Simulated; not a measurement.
# RbBH4: which structure is lowest, part 2 of 4

Which of 2 starting structures gives the lowest energy for RbBH4? Each is relaxed alike.

DFT PBE, scalar-relativistic, plane waves, PAW. The steps go on from the part before.

**5. A first look at the start (candidate B)**

The input, input.yaml:

```yaml
crystal:
  lattice:
    - [-3.6480186555, 3.6480186555, 3.3035369084]
    - [3.6480186555, -3.6480186555, 3.3035369084]
    - [3.6480186555, 3.6480186555, -3.3035369084]
  atoms:
    - { symbol: Rb, position: [0.75, 0.25, 0.5] }
    - { symbol: Rb, position: [0.0, 0.0, 0.0] }
    - { symbol: B, position: [0.25, 0.75, 0.5] }
    - { symbol: B, position: [0.5, 0.5, 0.0] }
    - { symbol: H, position: [0.1368, 0.3211, 0.8157] }
    - { symbol: H, position: [0.0711, 0.7554, 0.6843] }
    - { symbol: H, position: [0.5054, 0.3211, 0.1843] }
    - { symbol: H, position: [0.0711, 0.3868, 0.3157] }
    - { symbol: H, position: [0.6132, 0.9289, 0.6843] }
    - { symbol: H, position: [0.6789, 0.8632, 0.1843] }
    - { symbol: H, position: [0.2446, 0.9289, 0.3157] }
    - { symbol: H, position: [0.6789, 0.4946, 0.8157] }
basis:
  ecutwfc: 420
kpoints:
  mp_grid: { grid: [4, 4, 4] }
hamiltonian:
  xc: pbe
scf:
  occupations: { method: gaussian, width: 0.1 }
  lower_state_search: "off"
output:
  forces: true
  stress: true
  eigenvalues: true
```

On the command line:

```
> dft run input.yaml --threads 1 --pin off --max-ram 2560MiB --backend cpu --events-out ev --progress --plain --runs-dir out
```

The program printed:

```text
Warning: RAYON_NUM_THREADS=1 ignored (pool sized by the plan → 1); use --threads N
Engine: dft, aarch64-unknown-linux-gnu
Pseudopotentials: kind: paw
Pseudopotential: Rb, paw, valence charge 9, recommended cutoff 420 eV (normal), Rb.paw
Pseudopotential: B, paw, valence charge 3, recommended cutoff 420 eV (normal), B.paw
Pseudopotential: H, paw, valence charge 1, recommended cutoff 420 eV (normal), H.paw
Functional definition: PBE
  parameter kappa = 0.804
  parameter beta = 0.06672455060314922
  exchange = pbe_x(kappa = kappa, mu = beta*pi^2/3)
  correlation = pbe_c(beta = beta)
Crystal: 12 atoms, lattice volume = 175.854 Å³
Basis set: ecut = 420 eV, 3443 PW (Γ), exchange–correlation on 90×90×90 points (8 copies of the dense FFT grid, shifted against one another)
Bands: 28, of which v1, the nominal top of the filled ones, is band 16 counted from 1 (15 counted from 0)
Symmetry: 16 space group operations
Space group: I41/amd (ITA 141), of the structure as read, at distance tolerance 5.6e-5 Å
k-points: 13 of 64
Non-local potential: Rb, projectors of the file, l = 0: 3, l = 1: 2, l = 2: 2
Non-local potential: B, projectors of the file, l = 0: 2, l = 1: 2, l = 2: 1
Non-local potential: H, projectors of the file, l = 0: 2, l = 1: 1
PAW form: soft (Blöchl's): semilocal exchange-correlation on the pseudo side does not see the compensation charge
PAW one-centre angular grid: Rb, 110 points (default); XC on 64 Gauss nodes
PAW one-centre angular grid: B, 110 points (default); XC on 64 Gauss nodes
PAW one-centre angular grid: H, 110 points (default); XC on 64 Gauss nodes
Initial density: superposition of atomic densities (neutral atoms: chi_scale 0, normalization atom), corrected by the library's trained network
Initial wavefunctions: pseudopotential atomic-orbital guess
Functional: x = pbe(κ = 0.804, μ = 0.2195149727645171), c = pbe(β = 0.06672455060314922)
SCF iter   1: F=—  HF=-6964.748045 eV  |F-HF|=—  |Δ(HF+E_count)|=         —  Δρ=2.86e-3  dr2=1.55e-2  ethr=1.77e-3  ⟨swp⟩=9.5  Hψ=2065  notcnv=0  defer=2
preconditioner: auto → Resta (q_TF=auto, 2.054 Å⁻¹)  ε∞=2.8  [insulator: Δε(μ)=2.389 eV  Ē_g=10.971 eV  σ=0.100 eV  W_gap=1.00  n_scr=18 (ndim 8)  ℏωp=14.8 eV  f_vac=0.026  D(μ)=0.00/eV (n_scr^D=0)  ε∞_Penn≈2.8]
SCF iter   2: F=—  HF=-6964.752991 eV  |F-HF|=—  |Δ(HF+E_count)|=   4.95e-3  Δρ=1.53e-3  dr2=3.73e-3  ethr=4.83e-5  ⟨swp⟩=2.1  Hψ=567  notcnv=0  defer=2
SCF iter   3: F=—  HF=-6964.755604 eV  |F-HF|=—  |Δ(HF+E_count)|=   2.61e-3  Δρ=6.58e-4  dr2=9.01e-4  ethr=1.17e-5  ⟨swp⟩=2.2  Hψ=411  notcnv=0
automatic band count: iteration 3 solves 25 bands in place of 28: the levels show a gap, and the empty bands left out lie too high to hold charge; the band table lists the bands solved (type scf.n_extra_bands for more)
SCF iter   4: F=—  HF=-6964.756340 eV  |F-HF|=—  |Δ(HF+E_count)|=   7.36e-4  Δρ=9.85e-5  dr2=1.82e-5  ethr=2.82e-6  ⟨swp⟩=2.0  Hψ=421  notcnv=0
SCF iter   5: F=—  HF=-6964.756445 eV  |F-HF|=—  |Δ(HF+E_count)|=   1.05e-4  Δρ=1.59e-5  dr2=3.57e-7  ethr=5.68e-8  ⟨swp⟩=2.1  Hψ=479  notcnv=0
SCF iter   6: F=-6964.756446 eV  HF=-6964.756446 eV  |F-HF|=6.86e-8  |Δ(HF+E_count)|=   4.27e-7  Δρ=3.87e-6  dr2=1.78e-8  ethr=3.13e-10  ⟨swp⟩=7.6  Hψ=1554  notcnv=0
SCF 1 converged in 6 iterations: F = -6964.756446 eV  dr2 = 1.78e-8
SCF converged after 6 iterations
Free energy (F): -6964.756446 eV
Harris-Foulkes:  -6964.756446 eV  (|F-HF|=6.86e-8)
Internal energy: -6964.756446 eV  (E = F + TS)
E sigma→0 (E₀):  -6964.756446 eV
Fermi energy:    1.001536 eV
--- Per-component energies (eV) ---
  E_band       = -236.050486
  E_kinetic    = 556.813799
  E_local      = -1402.131898  (includes V_loc(G=0)·N_el)
  E_nonlocal   = 380.624126
  E_hartree    = 368.841144
  E_xc         = -384.780185
  E_vxc        = -426.510963  (∫ρ·V_xc dr)
  E_paw        = -5395.536917  (= ΣΔE_a)
  E_vpaw       = -82.520252  (= ΣTr[D̂ρ^β])
  E_aug_tail   = -0.008365  (compensation charges beyond the density's cutoff)
  E_ewald      = -1088.578151
  E_smearing   = -0.000000  (= −TS)
  E_closure    = 0.000000  (closes the sum)
  Σ components = -6964.756446   (vs F -6964.756446, Δ=0.00e0)
--- Forces (eV/Å), atoms counted from 1 ---
  atom   1  Rb     0.00000000     0.00000000     0.00000000
  atom   2  Rb     0.00000000     0.00000000     0.00000000
  atom   3  B      0.00000000    -0.00000000     0.00000000
  atom   4  B     -0.00000000     0.00000000     0.00000000
  atom   5  H      0.00000000     2.63271734     2.63833348
  atom   6  H     -2.63271734     0.00000000     2.63833348
  atom   7  H      0.00000000    -2.63271734     2.63833348
  atom   8  H      2.63271734     0.00000000     2.63833348
  atom   9  H     -0.00000000    -2.63271734    -2.63833348
  atom  10  H     -2.63271734     0.00000000    -2.63833348
  atom  11  H      0.00000000     2.63271734    -2.63833348
  atom  12  H      2.63271734     0.00000000    -2.63833348
  max |Σ_I F_I| component: 8.88e-16 eV/Å
--- Stress (GPa, compression-positive) ---
       -4.828849      -0.000000       0.000000
       -0.000000      -4.828849       0.000000
        0.000000      -0.000000     -13.878091
  P = ⅓ Tr σ = -7.8453 GPa (-78.453 kbar)
--- Band table (eV; the first three rows and the last of 13) ---
  k-point 0: bands = ["-24.6342", "-24.5637", "-9.2329", "-9.2329", "-8.8960", "-8.8597", "-8.7555", "-8.7555", "-5.4172", "-4.3662", "-1.1895", "-0.9315", "-0.6733", "-0.6733", "-0.4079", "-0.4079", "2.1883", "4.0933", "4.0933", "4.5140", "4.8728", "4.9379", "6.0089", "6.0089", "6.8149"]
  k-point 1: bands = ["-24.6238", "-24.5740", "-9.2307", "-9.1844", "-9.0095", "-8.8573", "-8.8221", "-8.6788", "-5.1613", "-4.4364", "-1.0298", "-1.0085", "-0.9901", "-0.7991", "-0.7218", "-0.4257", "2.9945", "3.9522", "4.1817", "4.7709", "5.4121", "5.4434", "5.5829", "5.6031", "6.9695"]
  k-point 2: bands = ["-24.5989", "-24.5989", "-9.1656", "-9.1656", "-9.0454", "-9.0454", "-8.7035", "-8.7035", "-4.7004", "-4.7004", "-1.1505", "-1.1505", "-0.9797", "-0.9797", "-0.6655", "-0.6655", "4.2846", "4.2846", "4.4551", "4.4551", "4.7194", "4.7194", "6.4656", "6.4656", "7.1446"]
  k-point 12: bands = ["-24.5987", "-24.5987", "-9.3057", "-9.3057", "-8.8940", "-8.8940", "-8.7027", "-8.7027", "-4.8219", "-4.8219", "-1.2723", "-1.2723", "-0.8324", "-0.8324", "-0.3283", "-0.3283", "3.4859", "3.4859", "4.8987", "4.8987", "5.8490", "5.8490", "5.9415", "5.9415", "7.7649"]
```

Wall time 2.9 s (1 thread of Arm Neoverse V2, shared host); peak memory 0.39 GiB.

Read-out: pressure -7.8 GPa, largest force 3.73 eV/Å, gap on this mesh 2.38 eV. With stress or forces this large, a rough relaxation on a coarse mesh goes ahead of the careful one.

(Part 2 of 4 ends here.)
